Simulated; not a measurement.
# C₉H₁₀: a spread of methods and bases, part 2 of 2

Gaussian basis; the settings change from run to run. Earlier steps stand in the parts before.

### Step 6. SVWN5/cc-pVTZ

Options: charge -1, multiplicity 2, atoms shaken by 0.08 Å, a grid of angular degree 47.

Contents of in.yaml:

```yaml
crystal:
  periodic: [false, false, false]
  atoms:
    - {symbol: C, position_ang: [-1.249610, -0.831707, -2.107740]}
    - {symbol: C, position_ang: [-0.324666, -0.129437, -1.418529]}
    - {symbol: C, position_ang: [0.885220, 0.596385, -2.288929]}
    - {symbol: C, position_ang: [-0.150507, -0.016377, 0.040898]}
    - {symbol: C, position_ang: [-0.574970, -1.047919, 0.810572]}
    - {symbol: C, position_ang: [-0.517718, -1.032146, 2.100283]}
    - {symbol: C, position_ang: [0.279011, -0.008929, 2.731022]}
    - {symbol: C, position_ang: [0.836056, 1.075520, 1.939286]}
    - {symbol: C, position_ang: [0.605161, 1.035925, 0.572235]}
    - {symbol: H, position_ang: [-1.381020, -0.702811, -3.286280]}
    - {symbol: H, position_ang: [-2.179913, -1.265199, -1.524505]}
    - {symbol: H, position_ang: [0.745956, 1.636583, -2.161475]}
    - {symbol: H, position_ang: [0.601606, 0.554122, -3.367857]}
    - {symbol: H, position_ang: [1.780992, 0.303964, -2.124344]}
    - {symbol: H, position_ang: [-0.941075, -2.068662, 0.336709]}
    - {symbol: H, position_ang: [-0.846213, -1.788065, 2.874196]}
    - {symbol: H, position_ang: [0.284208, 0.060534, 3.852627]}
    - {symbol: H, position_ang: [1.150119, 1.847920, 2.329612]}
    - {symbol: H, position_ang: [0.991676, 1.761042, 0.019611]}
basis:
  gaussian: {orbitals: cc-pVTZ, final_grid: {core_spheres: 20, valence_spheres: 16, degree: 47}}
total_charge: -1
magnetization: {spin_polarized: true, initial_magnetization: 1}
hamiltonian: {xc: {name: SVWN5}}
```

Launch:

```
$ dft run in.yaml --threads 2 --pin off --events-out ev --progress --plain --max-ram 22528MiB --backend cuda --devices 0, --max-vram 18GiB
```

What it wrote:

```text
Functional definition: SVWN5
  name "SVWN5"
  cite "Dirac, Proc. Camb. Phil. Soc. 26, 376 (1930) doi:10.1017/S0305004100016108"
  cite "Slater, Phys. Rev. 81, 385 (1951) doi:10.1103/PhysRev.81.385"
  cite "Vosko, Wilk & Nusair, Can. J. Phys. 58, 1200 (1980) doi:10.1139/p80-159"
  exchange = slater_x
  correlation = vwn5_c
2076 factors; their error is unknown
mean field evaluation 1: about -9387.8620 eV, gradient 6.4e1 eV
mean field evaluation 2: about -9349.1161 eV, gradient 1.0e2 eV
mean field evaluation 4: about -9406.1937 eV, gradient 1.7e1 eV
mean field evaluation 8: about -9407.8583 eV, gradient 4.1e-1 eV
mean field evaluation 16: about -9407.8123 eV, gradient 6.9e-3 eV
mean field evaluation 32: about -9407.7939 eV, gradient 1.5e0 eV
mean field -9407.81226609 eV, -345.7307239346 hartree, gradient 1.7e-5 eV, S^2 0.751695; 4 other end points of the search recorded, 0 dependent functions left out
reference -9407.81231322 eV, -345.7307256665 hartree; 33, 32 occupied and 377, 378 virtual orbitals, 2076 factors
Total energy: -9407.81231322 eV, -345.7307256665 hartree
```

Run time: 5.5 s. Hardware: 1 × H100 (card shared with other runs) with 2 threads of AMD EPYC 7R13, shared host; peak host memory 1 GiB.

⟨S²⟩ 0.752.

### Step 7. r2SCAN50/STO-3G

This run has charge -1, multiplicity 2, restricted open-shell orbitals.

Contents of in.yaml:

```yaml
crystal:
  periodic: [false, false, false]
  atoms:
    - {symbol: C, position_ang: [-1.299425, -0.721959, -2.026216]}
    - {symbol: C, position_ang: [-0.266076, -0.096941, -1.460537]}
    - {symbol: C, position_ang: [0.748933, 0.618705, -2.299606]}
    - {symbol: C, position_ang: [-0.086454, -0.065447, 0.005782]}
    - {symbol: C, position_ang: [-0.574946, -1.092479, 0.816789]}
    - {symbol: C, position_ang: [-0.421499, -1.053263, 2.190902]}
    - {symbol: C, position_ang: [0.233099, 0.012852, 2.792277]}
    - {symbol: C, position_ang: [0.738713, 1.031865, 2.001479]}
    - {symbol: C, position_ang: [0.587022, 0.988569, 0.624363]}
    - {symbol: H, position_ang: [-1.410968, -0.752163, -3.103831]}
    - {symbol: H, position_ang: [-2.072864, -1.202443, -1.439465]}
    - {symbol: H, position_ang: [0.698470, 1.701349, -2.149075]}
    - {symbol: H, position_ang: [0.580176, 0.425025, -3.358995]}
    - {symbol: H, position_ang: [1.765473, 0.307959, -2.043042]}
    - {symbol: H, position_ang: [-1.059698, -1.945871, 0.357541]}
    - {symbol: H, position_ang: [-0.804466, -1.866725, 2.796858]}
    - {symbol: H, position_ang: [0.356924, 0.042063, 3.868625]}
    - {symbol: H, position_ang: [1.257606, 1.867483, 2.457529]}
    - {symbol: H, position_ang: [0.988082, 1.796821, 0.025024]}
basis:
  gaussian: {orbitals: STO-3G}
total_charge: -1
magnetization: {spin_polarized: false, initial_magnetization: 1}
hamiltonian: {xc: {name: r2SCAN50}}
output: {forces: true}
```

Launch:

```
$ dft run in.yaml --threads 2 --pin off --events-out ev --progress --plain --max-ram 22528MiB --backend cpu
```

What it wrote, cut to the lines that bear on the results:

```text
Functional definition: r2SCAN50
  name "r2SCAN50"
  cite "Bursch, Neugebauer, Ehlert & Grimme, J. Chem. Phys. 156, 134105 (2022) doi:10.1063/5.0086040"
  cite "Furness, Kaplan, Ning, Perdew & Sun, J. Phys. Chem. Lett. 11, 8208 (2020) doi:10.1021/acs.jpclett.0c02405"
  cite "Furness, Kaplan, Ning, Perdew & Sun, J. Phys. Chem. Lett. 11, 9248 (2020) doi:10.1021/acs.jpclett.0c03077"
  parent r2scan
[...]
779 factors; integrals over basis functions are off by at most 3.4e-5 eV
[...]
mean field -9370.00583932 eV, -344.3413633769 hartree, gradient 4.2e-5 eV, S^2 0.750000; 2 other end points of the search recorded, 0 dependent functions left out
[...]
reference -9370.00584426 eV, -344.3413635584 hartree; 33, 32 occupied and 22, 23 virtual orbitals, 779 factors
Total energy: -9370.00584426 eV, -344.3413635584 hartree
[...]
Atom 9 at    -1.410968    -0.752163    -3.103831 Å, force    -0.043986    -0.153941     0.243622 eV/Å
Atom 10 at    -2.072864    -1.202443    -1.439465 Å, force     0.215674     0.152664    -0.253106 eV/Å
Atom 11 at     0.698470     1.701349    -2.149075 Å, force     0.125517    -0.066354    -0.133921 eV/Å
Atom 12 at     0.580176     0.425025    -3.358995 Å, force     0.079522     0.011919     0.076311 eV/Å
Atom 13 at     1.765473     0.307959    -2.043042 Å, force    -0.085491     0.084222    -0.108140 eV/Å
Atom 14 at    -1.059698    -1.945871     0.357541 Å, force    -0.014173     0.048161     0.019406 eV/Å
Atom 15 at    -0.804466    -1.866725     2.796858 Å, force     0.003613    -0.069933     0.052238 eV/Å
Atom 16 at     0.356924     0.042063     3.868625 Å, force    -0.027986     0.002537    -0.126036 eV/Å
Atom 17 at     1.257606     1.867483     2.457529 Å, force     0.020744     0.068317     0.045784 eV/Å
Atom 18 at     0.988082     1.796821     0.025024 Å, force    -0.015774    -0.027038     0.033526 eV/Å
Dipole moment:     0.232651     0.138345    -0.036619 e Å
```

It took 7 s on 2 threads of AMD EPYC 7R13, shared host; peak memory 0.33 GiB.

Largest force 4.338 eV/Å.

### Step 8. PBE-QIDH/pcseg-2

Options: charge -1, multiplicity 2.

Edit in.yaml of step 7 so:

```diff
@@ -23,6 +23,6 @@
 basis:
-  gaussian: {orbitals: STO-3G}
+  gaussian: {orbitals: pcseg-2}
 total_charge: -1
-magnetization: {spin_polarized: false, initial_magnetization: 1}
-hamiltonian: {xc: {name: r2SCAN50}}
+magnetization: {spin_polarized: true, initial_magnetization: 1}
+hamiltonian: {xc: {name: PBE-QIDH}}
 output: {forces: true}
```

Launch:

```
$ dft run in.yaml --threads 2 --pin off --events-out ev --progress --plain --max-ram 22528MiB --backend cuda --devices 0, --max-vram 18GiB
```

What it wrote, cut to the lines that bear on the results:

```text
Functional definition: PBE-QIDH
  name "PBE-QIDH"
  cite "Brémond, Sancho-García, Pérez-Jiménez & Adamo, J. Chem. Phys. 141, 031101 (2014) doi:10.1063/1.4890314"
  cite "Perdew, Burke & Ernzerhof, Phys. Rev. Lett. 77, 3865 (1996) doi:10.1103/PhysRevLett.77.3865"
[...]
2425 factors; integrals over basis functions are off by at most 1.5e-3 eV
[...]
mean field -9469.66515467 eV, -348.0037756645 hartree, gradient 7.1e-6 eV, S^2 0.802331; 2 other end points of the search recorded, 0 dependent functions left out
9 core orbitals not correlated: weight in the atoms' cores, before any rotation towards them, 1.000 or more for the frozen orbitals, at most 0.000 for the correlated occupied ones
reference -9469.66517484 eV, -348.0037764059 hartree; 24, 23 occupied and 377, 378 virtual orbitals, 2425 factors
second order -44.76761187 eV of doubles, -0.00000000 eV of singles
[...]
Atom 9 at    -1.410968    -0.752163    -3.103831 Å, force     0.023233    -0.097043     0.092115 eV/Å
Atom 10 at    -2.072864    -1.202443    -1.439465 Å, force     0.089720     0.128667    -0.100910 eV/Å
Atom 11 at     0.698470     1.701349    -2.149075 Å, force     0.056727    -0.025986    -0.095463 eV/Å
Atom 12 at     0.580176     0.425025    -3.358995 Å, force    -0.000113     0.004926     0.087426 eV/Å
Atom 13 at     1.765473     0.307959    -2.043042 Å, force    -0.105313     0.061407    -0.042197 eV/Å
Atom 14 at    -1.059698    -1.945871     0.357541 Å, force     0.063434     0.106324     0.041491 eV/Å
Atom 15 at    -0.804466    -1.866725     2.796858 Å, force     0.048368     0.041876    -0.071162 eV/Å
Atom 16 at     0.356924     0.042063     3.868625 Å, force    -0.033185     0.004059    -0.121184 eV/Å
Atom 17 at     1.257606     1.867483     2.457529 Å, force    -0.054593    -0.049069    -0.062984 eV/Å
Atom 18 at     0.988082     1.796821     0.025024 Å, force    -0.033055    -0.070157     0.086402 eV/Å
Dipole moment:     0.277471     0.172095     0.060883 e Å
```

It took 13 s on 1 × H100 (card shared with other runs) with 2 threads of AMD EPYC 7R13, shared host; peak host memory 2.9 GiB.

Largest force 3.102 eV/Å, ⟨S²⟩ 0.802.

### Step 9. r2SCANh/def2-TZVP

Set apart from the defaults: high accuracy.

Edit in.yaml of step 8 so:

```diff
@@ -23,6 +23,4 @@
 basis:
-  gaussian: {orbitals: pcseg-2}
-total_charge: -1
-magnetization: {spin_polarized: true, initial_magnetization: 1}
-hamiltonian: {xc: {name: PBE-QIDH}}
-output: {forces: true}
+  gaussian: {orbitals: def2-TZVP}
+hamiltonian: {xc: {name: r2SCANh}}
+accuracy: high
```

Launched as before.

What it wrote, cut to the lines that bear on the results:

```text
Functional definition: r2SCANh
  name "r2SCANh"
  cite "Bursch, Neugebauer, Ehlert & Grimme, J. Chem. Phys. 156, 134105 (2022) doi:10.1063/5.0086040"
  cite "Furness, Kaplan, Ning, Perdew & Sun, J. Phys. Chem. Lett. 11, 8208 (2020) doi:10.1021/acs.jpclett.0c02405"
  cite "Furness, Kaplan, Ning, Perdew & Sun, J. Phys. Chem. Lett. 11, 9248 (2020) doi:10.1021/acs.jpclett.0c03077"
  parent r2scan
[...]
6383 factors; integrals over basis functions are off by at most 5.8e-8 eV
[...]
mean field -9492.94010644 eV, -348.8591143658 hartree, gradient 5.9e-8 eV, S^2 0.000000; 0 other end points of the search recorded, 0 dependent functions left out
reference -9492.94010747 eV, -348.8591144037 hartree; 32, 32 occupied and 307, 307 virtual orbitals, 6383 factors
Total energy: -9492.94010747 eV, -348.8591144037 hartree
```

Wall time 11 s (1 × H100 (card shared with other runs) with 2 threads of AMD EPYC 7R13, shared host); peak host memory 1.6 GiB.

### Step 10. B2GP-PLYP/cc-pVTZ-DK

Options: a point charge of 0.50 e beside it.

Edit in.yaml of step 9 so:

```diff
@@ -23,4 +23,3 @@
 basis:
-  gaussian: {orbitals: def2-TZVP}
-hamiltonian: {xc: {name: r2SCANh}}
-accuracy: high
+  gaussian: {orbitals: cc-pVTZ-DK, point_charges: [{charge: 0.50, position_ang: [6.375, 0.839, 0.360]}]}
+hamiltonian: {xc: {name: B2GP-PLYP}}
```

The command is unchanged.

What it wrote, cut to the lines that bear on the results:

```text
Functional definition: B2GP-PLYP
  name "B2GP-PLYP"
  cite "Karton, Tarnopolsky, Lamère, Schatz & Martin, J. Phys. Chem. A 112, 12868 (2008) doi:10.1021/jp801805p"
  cite "Becke, Phys. Rev. A 38, 3098 (1988) doi:10.1103/PhysRevA.38.3098"
  cite "Lee, Yang & Parr, Phys. Rev. B 37, 785 (1988) doi:10.1103/PhysRevB.37.785"
[...]
2346 factors; integrals over basis functions are off by at most 1.2e-3 eV
[...]
mean field -9475.68802115 eV, -348.2251119254 hartree, gradient 9.0e-6 eV, S^2 0.000000; 0 other end points of the search recorded, 0 dependent functions left out
9 core orbitals not correlated: weight in the atoms' cores, before any rotation towards them, 1.000 or more for the frozen orbitals, at most 0.000 for the correlated occupied ones
reference -9475.68816695 eV, -348.2251172833 hartree; 23, 23 occupied and 378, 378 virtual orbitals, 2346 factors
second order -45.40920955 eV of doubles, -0.00000000 eV of singles
Total energy: -9492.03548239 eV, -348.8258700450 hartree
Relativity: scalar
```

It took 4 s on 1 × H100 (card shared with other runs) with 2 threads of AMD EPYC 7R13, shared host; peak host memory 1.9 GiB.

### Step 11. The runs in one table

```
               level  charge  multiplicity               geometry  functions  energy (eV)   time
       B2PLYP/STO-3G       1             2  relaxed, point charge         55    -9356.031   29 s
  PBEsol/aug-cc-pVDZ       0             3                relaxed        297    -9439.629   14 s
       wPBEh/cc-pVDZ       0             1                relaxed        176    -9485.615    7 s
   wPBEh/aug-pcseg-2       1             2                relaxed        644    -9480.132   32 s
       SVWN5/cc-pVTZ      -1             2                 shaken        410    -9407.812  5.5 s
     r2SCAN50/STO-3G      -1             2                relaxed         55    -9370.006    7 s
    PBE-QIDH/pcseg-2      -1             2                relaxed        410    -9484.588   13 s
   r2SCANh/def2-TZVP       0             1                relaxed        339    -9492.940   11 s
B2GP-PLYP/cc-pVTZ-DK       0             1  relaxed, point charge        410    -9492.035    4 s
```

### Step 12. Results

This closing draws on all 2 parts.

```
                                         quantity                      value
                                             runs                          9
                                         quickest  B2GP-PLYP/cc-pVTZ-DK, 4 s
                                          slowest    wPBEh/aug-pcseg-2, 32 s
spread of total energies, same state and geometry                     7.3 eV
```

Run time spans a factor of 8, from B2GP-PLYP/cc-pVTZ-DK to wPBEh/aug-pcseg-2. The jobs differ in tasks and options as well as level. The totals spread over 7 eV; they can't be compared across methods or bases. At the PBE0-D4/def2-TZVP geometry and in the same state, the sound runs without point charges leave forces up to 0.33 eV/Å (wPBEh/cc-pVDZ).
